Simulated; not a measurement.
# TiIN: a trial structure relaxed, part 2 of 3

Aim: relax TiIN from this start, structure reported for this formula (Pmmn, No. 59), and see where it ends.

DFT PBE, scalar-relativistic, plane waves, PAW.

## Step 3: Rough relaxation on the coarse mesh

input.yaml reads:

```yaml
crystal:
  lattice:
    - [3.515, 0.0, 0.0]
    - [0.0, 3.941, 0.0]
    - [0.0, 0.0, 8.955]
  atoms:
    - { symbol: Ti, position: [0.0, 0.5, 0.08] }
    - { symbol: Ti, position: [0.5, 0.0, 0.92] }
    - { symbol: I, position: [0.5, 0.5, 0.315] }
    - { symbol: I, position: [0.0, 0.0, 0.685] }
    - { symbol: "N", position: [0.5, 0.5, 0.97] }
    - { symbol: "N", position: [0.0, 0.0, 0.03] }
basis:
  ecutwfc: 420
kpoints:
  mp_grid: { grid: [6, 4, 2] }
hamiltonian:
  xc: pbe
scf:
  occupations: { method: gaussian, width: 0.1 }
  lower_state_search: "off"
output:
  forces: true
  stress: true
  eigenvalues: true
relax:
  adjacent_minimum: "off"
  f_tol: 0.04
  max_steps: 70
  cell: { stress_tol: 0.4 }
```

Command:

```
> dft run input.yaml --threads 1 --pin off --max-ram 2560MiB --backend cpu --events-out ev --progress --plain --runs-dir out
```

Output:

```text
Warning: RAYON_NUM_THREADS=1 ignored (pool sized by the plan → 1); use --threads N
Engine: dft, x86_64-unknown-linux-gnu
Pseudopotentials: kind: paw
Pseudopotential: Ti, paw, valence charge 12, recommended cutoff 420 eV (normal), Ti.paw
Pseudopotential: I, paw, valence charge 17, recommended cutoff 420 eV (normal), I.paw
Pseudopotential: N, paw, valence charge 5, recommended cutoff 420 eV (normal), N.paw
Functional definition: PBE
  parameter kappa = 0.804
  parameter beta = 0.06672455060314922
  exchange = pbe_x(kappa = kappa, mu = beta*pi^2/3)
  correlation = pbe_c(beta = beta)
Crystal: 6 atoms, lattice volume = 124.050 Å³
Basis set: ecut = 420 eV, 2427 PW (Γ), exchange–correlation on 48×54×120 points (8 copies of the dense FFT grid, shifted against one another)
Bands: 41, of which v1, the nominal top of the filled ones, is band 34 counted from 1 (33 counted from 0)
Symmetry: 8 space group operations
Space group: Pmmn (ITA 59), of the structure as read, at distance tolerance 5.0e-5 Å
k-points: 24 of 48
Non-local potential: Ti, projectors of the file, l = 0: 3, l = 1: 2, l = 2: 3, l = 3: 1
Non-local potential: I, projectors of the file, l = 0: 2, l = 1: 2, l = 2: 2, l = 3: 2
Non-local potential: N, projectors of the file, l = 0: 2, l = 1: 2, l = 2: 1
PAW form: soft (Blöchl's): semilocal exchange-correlation on the pseudo side does not see the compensation charge
PAW one-centre angular grid: Ti, 590 points (default); XC on 64 Gauss nodes
PAW one-centre angular grid: I, 590 points (default); XC on 64 Gauss nodes
PAW one-centre angular grid: N, 110 points (default); XC on 64 Gauss nodes
Initial density: superposition of atomic densities (neutral atoms: chi_scale 0, normalization atom), corrected by the library's trained network
Initial wavefunctions: pseudopotential atomic-orbital guess
Functional: x = pbe(κ = 0.804, μ = 0.2195149727645171), c = pbe(β = 0.06672455060314922)
SCF iter   1: F=—  HF=-20799.952656 eV  |F-HF|=—  |Δ(HF+E_count)|=         —  Δρ=2.39e-3  dr2=3.01e-3  ethr=1.77e-3  ⟨swp⟩=6.7  Hψ=3968  notcnv=0
preconditioner: auto → LDOS  [metal: Δε(μ)=0.076 eV  Ē_g=7.662 eV  σ=0.100 eV  W_gap=0.39  n_scr=30 (ndim 8)  ℏωp=18.9 eV  f_vac=0.084  D(μ)=0.56/eV (n_scr^D=2)  β→1.0]
SCF iter   2: F=—  HF=-20799.956478 eV  |F-HF|=—  |Δ(HF+E_count)|=   3.82e-3  Δρ=2.04e-3  dr2=6.57e-3  ethr=4.42e-6  ⟨swp⟩=2.1  Hψ=1960  notcnv=0
SCF iter   3: F=—  HF=-20799.956455 eV  |F-HF|=—  |Δ(HF+E_count)|=   2.22e-5  Δρ=2.21e-3  dr2=7.95e-3  ethr=4.42e-6  ⟨swp⟩=2.8  Hψ=1856  notcnv=0
SCF iter   4: F=—  HF=-20799.955458 eV  |F-HF|=—  |Δ(HF+E_count)|=   9.98e-4  Δρ=8.47e-4  dr2=1.18e-3  ethr=4.42e-6  ⟨swp⟩=2.0  Hψ=1197  notcnv=0
SCF iter   5: F=—  HF=-20799.955280 eV  |F-HF|=—  |Δ(HF+E_count)|=   1.78e-4  Δρ=1.93e-4  dr2=5.52e-5  ethr=1.74e-6  ⟨swp⟩=2.0  Hψ=1161  notcnv=0
SCF iter   6: F=—  HF=-20799.955270 eV  |F-HF|=—  |Δ(HF+E_count)|=   9.85e-6  Δρ=2.13e-5  dr2=2.31e-6  ethr=8.11e-8  ⟨swp⟩=2.0  Hψ=1309  notcnv=0
SCF iter   7: F=-20799.955270 eV  HF=-20799.955270 eV  |F-HF|=8.33e-9  |Δ(HF+E_count)|=   2.75e-7  Δρ=5.03e-6  dr2=2.46e-8  ethr=1.47e-10  ⟨swp⟩=7.8  Hψ=4725  notcnv=0
SCF 1 converged in 7 iterations: F = -20799.955270 eV  dr2 = 2.46e-8
relax step   1: F+E_penalty+E_count = -20799.95526960 eV  Δ(F+E_penalty+E_count) = +0.000e0 eV  max|allowed force component| = 8.156e-1 eV/Å  Δτ_max = 0.0000 Å  P = +3.892 GPa  Ω = 124.050 Å³  (7 SCF iters, dr2 threshold 1.00e-7 eV, accepted)
Crystal: 6 atoms, lattice volume = 131.112 Å³
Basis set: ecut = 420 eV, 2553 PW (Γ), exchange–correlation on 48×54×120 points (8 copies of the dense FFT grid, shifted against one another)
Initial density: handed on by an earlier stage of this run
Initial wavefunctions: those handed on with the density
iter 1 solved again at ethr=1.28e-3 eV; its pass at ethr=3.10e-3 eV (dr2=8.72e-1 eV) is discarded
SCF iter   1: F=—  HF=-20800.169574 eV  |F-HF|=—  |Δ(HF+E_count)|=         —  Δρ=1.10e-2  dr2=8.84e-1  ethr=1.28e-3  ⟨swp⟩=1.0  Hψ=5273  notcnv=0
preconditioner: auto → LDOS  [metal: Δε(μ)=0.080 eV  Ē_g=7.549 eV  σ=0.100 eV  W_gap=0.41  n_scr=30 (ndim 8)  ℏωp=18.3 eV  f_vac=0.100  D(μ)=0.56/eV (n_scr^D=2)  β→1.0]
SCF iter   2: F=—  HF=-20800.576458 eV  |F-HF|=—  |Δ(HF+E_count)|=   4.07e-1  Δρ=2.65e-2  dr2=5.78e0  ethr=1.28e-3  ⟨swp⟩=4.3  Hψ=2056  notcnv=0  defer=3  recentre
SCF iter   3: F=—  HF=-20800.074825 eV  |F-HF|=—  |Δ(HF+E_count)|=   5.02e-1  Δρ=4.25e-3  dr2=1.05e-1  ethr=1.28e-3  ⟨swp⟩=3.3  Hψ=1728  notcnv=0  defer=34
SCF iter   4: F=—  HF=-20800.064024 eV  |F-HF|=—  |Δ(HF+E_count)|=   1.08e-2  Δρ=1.92e-3  dr2=6.02e-3  ethr=1.54e-4  ⟨swp⟩=1.7  Hψ=1222  notcnv=0  defer=37
SCF iter   5: F=—  HF=-20800.063062 eV  |F-HF|=—  |Δ(HF+E_count)|=   9.62e-4  Δρ=5.61e-4  dr2=3.85e-4  ethr=8.86e-6  ⟨swp⟩=2.0  Hψ=1342  notcnv=0  defer=37
SCF iter   6: F=—  HF=-20800.062728 eV  |F-HF|=—  |Δ(HF+E_count)|=   3.33e-4  Δρ=1.38e-4  dr2=3.16e-5  ethr=5.66e-7  ⟨swp⟩=2.0  Hψ=1398  notcnv=0  defer=37
SCF iter   7: F=—  HF=-20800.062732 eV  |F-HF|=—  |Δ(HF+E_count)|=   4.08e-6  Δρ=2.16e-5  dr2=6.55e-7  ethr=4.65e-8  ⟨swp⟩=2.0  Hψ=1206  notcnv=0  defer=37
SCF iter   8: F=-20800.062733 eV  HF=-20800.062733 eV  |F-HF|=1.29e-9  |Δ(HF+E_count)|=   1.99e-7  Δρ=4.82e-6  dr2=1.90e-8  ethr=8.82e-10  ⟨swp⟩=10.3  Hψ=4252  notcnv=0
SCF 2 converged in 8 iterations: F = -20800.062733 eV  dr2 = 1.90e-8
relax step   2: F+E_penalty+E_count = -20800.06273267 eV  Δ(F+E_penalty+E_count) = -1.075e-1 eV  max|allowed force component| = 4.736e-1 eV/Å  Δτ_max = 0.0578 Å  P = -1.096 GPa  Ω = 131.112 Å³  energy of the carried Pulay correction = -6.827e-3 eV  (8 SCF iters, dr2 threshold 6.00e-7 eV, accepted)
Crystal: 6 atoms, lattice volume = 134.489 Å³
Basis set: ecut = 420 eV, 2609 PW (Γ), exchange–correlation on 48×54×120 points (8 copies of the dense FFT grid, shifted against one another)
iter 1 solved again at ethr=2.58e-4 eV; its pass at ethr=3.10e-3 eV (dr2=1.75e-1 eV) is discarded
SCF iter   1: F=—  HF=-20800.133502 eV  |F-HF|=—  |Δ(HF+E_count)|=         —  Δρ=7.31e-3  dr2=1.81e-1  ethr=2.58e-4  ⟨swp⟩=1.1  Hψ=5340  notcnv=0
preconditioner: auto → LDOS  [metal: Δε(μ)=0.050 eV  Ē_g=7.476 eV  σ=0.100 eV  W_gap=0.26  n_scr=30 (ndim 8)  ℏωp=18.1 eV  f_vac=0.143  D(μ)=0.79/eV (n_scr^D=2)  β→1.0]
SCF iter   2: F=—  HF=-20800.249698 eV  |F-HF|=—  |Δ(HF+E_count)|=   1.16e-1  Δρ=1.20e-2  dr2=9.01e-1  ethr=2.58e-4  ⟨swp⟩=3.2  Hψ=2185  notcnv=0  recentre
SCF iter   3: F=—  HF=-20800.105907 eV  |F-HF|=—  |Δ(HF+E_count)|=   1.44e-1  Δρ=2.47e-3  dr2=1.02e-2  ethr=2.58e-4  ⟨swp⟩=2.7  Hψ=2133  notcnv=0  defer=52
SCF iter   4: F=—  HF=-20800.106191 eV  |F-HF|=—  |Δ(HF+E_count)|=   2.83e-4  Δρ=2.26e-3  dr2=8.39e-3  ethr=1.49e-5  ⟨swp⟩=2.0  Hψ=1317  notcnv=0  defer=52
SCF iter   5: F=—  HF=-20800.104904 eV  |F-HF|=—  |Δ(HF+E_count)|=   1.29e-3  Δρ=2.24e-4  dr2=3.30e-5  ethr=1.23e-5  ⟨swp⟩=2.0  Hψ=1275  notcnv=0  defer=52
SCF iter   6: F=—  HF=-20800.104851 eV  |F-HF|=—  |Δ(HF+E_count)|=   5.34e-5  Δρ=5.04e-5  dr2=1.77e-6  ethr=4.86e-8  ⟨swp⟩=2.0  Hψ=1508  notcnv=0  defer=52
SCF iter   7: F=-20800.104852 eV  HF=-20800.104852 eV  |F-HF|=3.80e-8  |Δ(HF+E_count)|=   1.09e-6  Δρ=8.72e-6  dr2=4.16e-8  ethr=8.82e-10  ⟨swp⟩=10.9  Hψ=4512  notcnv=0
SCF 3 converged in 7 iterations: F = -20800.104852 eV  dr2 = 4.16e-8
relax step   3: F+E_penalty+E_count = -20800.10485200 eV  Δ(F+E_penalty+E_count) = -4.212e-2 eV  max|allowed force component| = 1.599e-1 eV/Å  Δτ_max = 0.1398 Å  P = -0.270 GPa  Ω = 134.489 Å³  energy of the carried Pulay correction = -9.960e-3 eV  (7 SCF iters, dr2 threshold 6.00e-7 eV, accepted)
Crystal: 6 atoms, lattice volume = 133.672 Å³
Basis set: ecut = 420 eV, 2601 PW (Γ), exchange–correlation on 48×54×120 points (8 copies of the dense FFT grid, shifted against one another)
iter 1 solved again at ethr=9.10e-6 eV; its pass at ethr=3.10e-3 eV (dr2=6.19e-3 eV) is discarded
SCF iter   1: F=—  HF=-20800.111862 eV  |F-HF|=—  |Δ(HF+E_count)|=         —  Δρ=1.27e-3  dr2=6.38e-3  ethr=9.10e-6  ⟨swp⟩=1.8  Hψ=5150  notcnv=0
preconditioner: auto → LDOS  [insulator: Δε(μ)=0.139 eV  Ē_g=7.477 eV  σ=0.100 eV  W_gap=0.64  n_scr=30 (ndim 8)  ℏωp=18.2 eV  f_vac=0.139  D(μ)=0.60/eV (n_scr^D=2)  ε∞_Penn≈6.9  β→1.0]
SCF iter   2: F=—  HF=-20800.114637 eV  |F-HF|=—  |Δ(HF+E_count)|=   2.78e-3  Δρ=1.76e-3  dr2=2.71e-2  ethr=9.10e-6  ⟨swp⟩=2.5  Hψ=1770  notcnv=0  recentre
SCF iter   3: F=—  HF=-20800.111080 eV  |F-HF|=—  |Δ(HF+E_count)|=   3.56e-3  Δρ=4.47e-4  dr2=7.03e-4  ethr=9.10e-6  ⟨swp⟩=2.1  Hψ=1757  notcnv=0
SCF iter   4: F=—  HF=-20800.111016 eV  |F-HF|=—  |Δ(HF+E_count)|=   6.39e-5  Δρ=8.90e-5  dr2=9.66e-6  ethr=1.03e-6  ⟨swp⟩=2.0  Hψ=1175  notcnv=0
SCF iter   5: F=—  HF=-20800.110905 eV  |F-HF|=—  |Δ(HF+E_count)|=   1.10e-4  Δρ=8.72e-5  dr2=1.17e-5  ethr=1.42e-8  ⟨swp⟩=2.0  Hψ=1483  notcnv=0
SCF iter   6: F=-20800.110903 eV  HF=-20800.110904 eV  |F-HF|=3.20e-7  |Δ(HF+E_count)|=   1.75e-6  Δρ=1.43e-5  dr2=3.84e-7  ethr=8.82e-10  ⟨swp⟩=4.2  Hψ=4449  notcnv=0
SCF 4 converged in 6 iterations: F = -20800.110903 eV  dr2 = 3.84e-7
relax step   4: F+E_penalty+E_count = -20800.11090326 eV  Δ(F+E_penalty+E_count) = -6.051e-3 eV  max|allowed force component| = 4.831e-2 eV/Å  Δτ_max = 0.0113 Å  P = +0.110 GPa  Ω = 133.672 Å³  energy of the carried Pulay correction = -9.209e-3 eV  (6 SCF iters, dr2 threshold 6.00e-7 eV, accepted)
Crystal: 6 atoms, lattice volume = 133.803 Å³
iter 1 solved again at ethr=1.15e-6 eV; its pass at ethr=3.10e-3 eV (dr2=7.80e-4 eV) is discarded
SCF iter   1: F=—  HF=-20800.111350 eV  |F-HF|=—  |Δ(HF+E_count)|=         —  Δρ=3.81e-4  dr2=8.06e-4  ethr=1.15e-6  ⟨swp⟩=2.4  Hψ=4911  notcnv=0
preconditioner: auto → LDOS  [insulator: Δε(μ)=0.101 eV  Ē_g=7.485 eV  σ=0.100 eV  W_gap=0.50  n_scr=30 (ndim 8)  ℏωp=18.2 eV  f_vac=0.141  D(μ)=0.67/eV (n_scr^D=2)  ε∞_Penn≈6.9  β→1.0]
SCF iter   2: F=—  HF=-20800.111583 eV  |F-HF|=—  |Δ(HF+E_count)|=   2.33e-4  Δρ=5.97e-4  dr2=2.82e-3  ethr=1.15e-6  ⟨swp⟩=3.1  Hψ=2108  notcnv=0  recentre
SCF iter   3: F=—  HF=-20800.111261 eV  |F-HF|=—  |Δ(HF+E_count)|=   3.22e-4  Δρ=1.20e-4  dr2=8.74e-5  ethr=1.15e-6  ⟨swp⟩=2.7  Hψ=1674  notcnv=0
SCF iter   4: F=—  HF=-20800.111133 eV  |F-HF|=—  |Δ(HF+E_count)|=   1.28e-4  Δρ=3.67e-5  dr2=1.88e-6  ethr=1.28e-7  ⟨swp⟩=2.0  Hψ=1170  notcnv=0
SCF iter   5: F=—  HF=-20800.111133 eV  |F-HF|=—  |Δ(HF+E_count)|=   1.13e-7  Δρ=2.39e-5  dr2=7.52e-7  ethr=2.76e-9  ⟨swp⟩=2.0  Hψ=1409  notcnv=0
SCF iter   6: F=-20800.111133 eV  HF=-20800.111133 eV  |F-HF|=4.64e-8  |Δ(HF+E_count)|=   8.84e-8  Δρ=7.84e-6  dr2=6.79e-8  ethr=2.14e-10  ⟨swp⟩=3.5  Hψ=3849  notcnv=0
SCF 5 converged in 6 iterations: F = -20800.111133 eV  dr2 = 6.79e-8
relax step   5: F+E_penalty+E_count = -20800.11113252 eV  Δ(F+E_penalty+E_count) = -2.293e-4 eV  max|allowed force component| = 2.054e-2 eV/Å  Δτ_max = 0.0024 Å  P = +0.041 GPa  Ω = 133.803 Å³  energy of the carried Pulay correction = -9.330e-3 eV  (6 SCF iters, dr2 threshold 1.46e-7 eV, accepted)
Basis set: ecut = 420 eV, 2601 PW (Γ), exchange–correlation on 48×54×128 points (8 copies of the dense FFT grid, shifted against one another)
Initial wavefunctions: pseudopotential atomic-orbital guess (no wavefunctions were taken with the density)
iter 1 solved again at ethr=1.97e-7 eV; its pass at ethr=3.10e-3 eV (dr2=1.34e-4 eV) is discarded
SCF iter   1: F=—  HF=-20800.099702 eV  |F-HF|=—  |Δ(HF+E_count)|=         —  Δρ=9.65e-4  dr2=8.82e-5  ethr=1.97e-7  ⟨swp⟩=3.3  Hψ=6359  notcnv=0
preconditioner: auto → LDOS  [insulator: Δε(μ)=0.113 eV  Ē_g=7.480 eV  σ=0.100 eV  W_gap=0.55  n_scr=30 (ndim 8)  ℏωp=18.2 eV  f_vac=0.141  D(μ)=0.65/eV (n_scr^D=2)  ε∞_Penn≈6.9  β→1.0]
SCF iter   2: F=—  HF=-20800.127462 eV  |F-HF|=—  |Δ(HF+E_count)|=   2.78e-2  Δρ=3.92e-4  dr2=4.26e-4  ethr=1.30e-7  ⟨swp⟩=3.2  Hψ=1660  notcnv=0
SCF iter   3: F=—  HF=-20800.127407 eV  |F-HF|=—  |Δ(HF+E_count)|=   5.44e-5  Δρ=2.18e-4  dr2=8.19e-5  ethr=1.30e-7  ⟨swp⟩=3.0  Hψ=2134  notcnv=0
SCF iter   4: F=—  HF=-20800.127397 eV  |F-HF|=—  |Δ(HF+E_count)|=   1.03e-5  Δρ=9.15e-5  dr2=2.53e-5  ethr=1.21e-7  ⟨swp⟩=2.0  Hψ=1343  notcnv=0
SCF iter   5: F=—  HF=-20800.127387 eV  |F-HF|=—  |Δ(HF+E_count)|=   9.81e-6  Δρ=1.45e-5  dr2=1.63e-7  ethr=3.72e-8  ⟨swp⟩=2.0  Hψ=1179  notcnv=0
SCF iter   6: F=—  HF=-20800.127387 eV  |F-HF|=—  |Δ(HF+E_count)|=   5.90e-8  Δρ=3.65e-6  dr2=2.21e-8  ethr=2.40e-10  ⟨swp⟩=2.1  Hψ=1759  notcnv=0
SCF iter   7: F=-20800.127387 eV  HF=-20800.127387 eV  |F-HF|=3.17e-9  |Δ(HF+E_count)|=   8.19e-8  Δρ=8.61e-7  dr2=7.36e-10  ethr=5.65e-12  ⟨swp⟩=3.2  Hψ=3962  notcnv=0
SCF 6 converged in 7 iterations: F = -20800.127387 eV  dr2 = 7.36e-10
relax step   6: F+E_penalty+E_count = -20800.12738719 eV  Δ(F+E_penalty+E_count) = -1.625e-2 eV  max|allowed force component| = 1.953e-2 eV/Å  Δτ_max = 0.0000 Å  P = +0.206 GPa  Ω = 133.803 Å³  stress off target by 3.71e-1 GPa  SCF on the basis re-selected at this cell (its energy is not comparable with the rows above)  (7 SCF iters)
basis re-selected at this cell: Δ(F+E_penalty+E_count) = -1.625e-2 eV, ΔP = +0.165 GPa vs the last step (what re-selecting the basis moved, of the pressure what is left beyond the Pulay correction that the steps carried, after the strain that the cell walked since its last selection, with what the two solves' SCF thresholds leave and, on support functions, any second-order correction that the steps lacked; it is no measure of the basis error at this ecutwfc). The dense FFT grid was sized anew with the basis: this SCF ran on 24×27×64 points, the steps before it on 24×27×60, so part of this shift can come from that change (see relax.cell in the input reference). This SCF's stress stands 3.71e-1 GPa from its target on what of the cell is left free (relax.cell.stress_tol is 4.00e-1 GPa) and its largest allowed force component is 1.95e-2 eV/Å (relax.f_tol is 4.00e-2 eV/Å): within both
SCF converged after 7 iterations
Free energy (F): -20800.127387 eV
Harris-Foulkes:  -20800.127387 eV  (|F-HF|=3.17e-9)
Internal energy: -20800.124138 eV  (E = F + TS)
E sigma→0 (E₀):  -20800.125763 eV
Entropy (-TS):   -0.003249 eV (-0.542 meV/atom)
Fermi energy:    7.535932 eV
--- Per-component energies (eV) ---
  E_band       = -1184.938461
  E_kinetic    = 1182.486506
  E_local      = -8365.196978  (includes V_loc(G=0)·N_el)
  E_nonlocal   = -80.460190
  E_hartree    = 3970.543090
  E_xc         = -572.828554
  E_vxc        = -655.915890  (∫ρ·V_xc dr)
  E_paw        = -11978.256891  (= ΣΔE_a)
  E_vpaw       = -1206.938571  (= ΣTr[D̂ρ^β])
  E_aug_tail   = 0.000441  (compensation charges beyond the density's cutoff)
  E_ewald      = -4956.411562
  E_smearing   = -0.003249  (= −TS)
  E_closure    = 0.000000  (closes the sum)
  Σ components = -20800.127387   (vs F -20800.127387, Δ=0.00e0)
--- Forces (eV/Å), atoms counted from 1 ---
  atom   1  Ti    -0.00000000    -0.00000000     0.01099083
  atom   2  Ti     0.00000000     0.00000000    -0.01099083
  atom   3  I     -0.00000000    -0.00000000     0.00128070
  atom   4  I      0.00000000     0.00000000    -0.00128070
  atom   5  N      0.00000000     0.00000000    -0.01953235
  atom   6  N     -0.00000000    -0.00000000     0.01953235
  max |Σ_I F_I| component: 0.00e0 eV/Å
--- Stress (GPa, compression-positive) ---
        0.230608       0.000000       0.000000
        0.000000       0.017078       0.000000
        0.000000       0.000000       0.370867
  P = ⅓ Tr σ = 0.2062 GPa (2.062 kbar)
--- Band table (eV; the first three rows and the last of 24) ---
  k-point 0: bands = ["-49.9673", "-49.8961", "-36.9790", "-36.9789", "-36.9776", "-36.9775", "-36.9046", "-36.9046", "-36.8945", "-36.8944", "-36.8795", "-36.8795", "-26.3158", "-26.3062", "-26.2200", "-26.2083", "-26.0514", "-26.0226", "-7.3833", "-6.1236", "-5.0492", "-5.0313", "2.6694", "3.2728", "3.2826", "3.8686", "4.6348", "4.7480", "5.8708", "6.3579", "6.3746", "6.9609", "7.1285", "7.4562", "7.6659", "9.0950", "9.3104", "9.7266", "9.8186", "9.9910", "11.2452"]
  k-point 1: bands = ["-49.9673", "-49.8961", "-36.9790", "-36.9789", "-36.9776", "-36.9775", "-36.9046", "-36.9046", "-36.8945", "-36.8944", "-36.8795", "-36.8795", "-26.3158", "-26.3062", "-26.2200", "-26.2083", "-26.0514", "-26.0226", "-7.3815", "-6.1238", "-5.1625", "-4.9147", "2.5028", "3.2729", "3.2827", "4.1123", "4.7450", "5.1305", "5.2112", "6.2342", "6.5169", "6.9604", "7.2112", "7.4562", "7.5683", "9.0253", "9.4018", "9.7266", "9.8522", "9.8712", "11.3181"]
  k-point 2: bands = ["-49.9565", "-49.9062", "-36.9789", "-36.9789", "-36.9776", "-36.9775", "-36.9048", "-36.9048", "-36.8946", "-36.8945", "-36.8788", "-36.8788", "-26.3517", "-26.3364", "-26.1805", "-26.1660", "-26.0694", "-26.0491", "-6.9768", "-6.0012", "-4.9165", "-4.8945", "2.3163", "3.2660", "3.3016", "3.5487", "4.1351", "4.5918", "4.9849", "5.3489", "5.8446", "5.8550", "7.2337", "7.3769", "8.6453", "8.9684", "9.0381", "9.5302", "9.7728", "10.4846", "11.5462"]
  k-point 23: bands = ["-49.9263", "-49.9263", "-36.9796", "-36.9796", "-36.9720", "-36.9720", "-36.9068", "-36.9068", "-36.8946", "-36.8946", "-36.8762", "-36.8762", "-26.3833", "-26.3833", "-26.2544", "-26.2544", "-26.0252", "-26.0252", "-5.7659", "-5.7659", "-4.0863", "-4.0863", "1.8332", "1.8332", "3.6039", "3.6039", "4.1006", "4.1006", "4.3634", "4.3634", "5.5587", "5.5587", "5.5708", "5.5708", "8.7092", "8.7092", "9.6833", "9.6833", "10.3588", "10.3588", "10.3713"]
--- Relaxed structure (5 steps of the walk, 5 accepted, 1 SCFs on fresh bases) ---
  F+E_penalty+E_count = -20800.12738719 eV   max|allowed force component| = 1.953e-2 eV/Å   (the final SCF, on the basis selected at the relaxed cell)
  cell:  # Å, volume = 133.8032 Å³
    - [3.5266795806272757, 5.147687801682739e-33, -1.2930919970706956e-17]
    - [5.4279486592678534e-33, 3.985867789559959, -4.6036946955117745e-33]
    - [-3.2943495970890687e-17, -1.0460818573536651e-32, 9.518701747071539]
  atoms:
    - { symbol: Ti, position: [1.3872414158474124e-18, 0.5, 0.07019084603861804] }
    - { symbol: Ti, position: [0.5000000000000001, -2.4358175758830545e-34, 0.9298091539613821] }
    - { symbol: I, position: [0.5000000000000001, 0.5, 0.30402770779499483] }
    - { symbol: I, position: [-1.5517360858528649e-18, 7.200551642814179e-34, 0.6959722922050054] }
    - { symbol: N, position: [0.5000000000000001, 0.5, 0.9647014417565123] }
    - { symbol: N, position: [-7.493387776952099e-19, 1.275177226245989e-34, 0.035298558243487876] }
```

It took 39 s on 1 thread of Oxide Virtual Turin-like (Zen 5), shared host; peak memory 0.5 GiB.

The steps of the relaxation:

| step | E - E(step 1) (eV/cell) | largest force component (eV/Å) | pressure (GPa) | volume (Å³) |
| --- | --- | --- | --- | --- |
| 1 | 0.0000 | 0.8156 | 3.89 | 124.05 |
| 2 | -0.1075 | 0.4736 | -1.10 | 131.11 |
| 3 | -0.1496 | 0.1599 | -0.27 | 134.49 |
| 4 | -0.1556 | 0.0483 | 0.11 | 133.67 |
| 5 | -0.1559 | 0.0205 | 0.04 | 133.80 |
| 6 | -0.1721 | 0.0195 | 0.21 | 133.80 |

Step 1 is the start. Step 6 repeats the geometry before it on a plane-wave basis chosen anew for that cell, so its energy need not be comparable with the rows above.

|  | before | after | change |
| --- | --- | --- | --- |
| a (Å) | 3.515 | 3.527 | +0.3 % |
| b (Å) | 3.941 | 3.986 | +1.1 % |
| c (Å) | 8.955 | 9.519 | +6.3 % |
| volume (Å³/atom) | 20.68 | 22.30 | +7.9 % |
| shortest distance (Å) | 2.015 | 2.020 | +0.3 % |
| space group (0.01 Å) | Pmmn | Pmmn | same |

Forces and stress were held to the start's 8 operations: a distortion of lower symmetry was not tested.

[end of part 2 of 3]
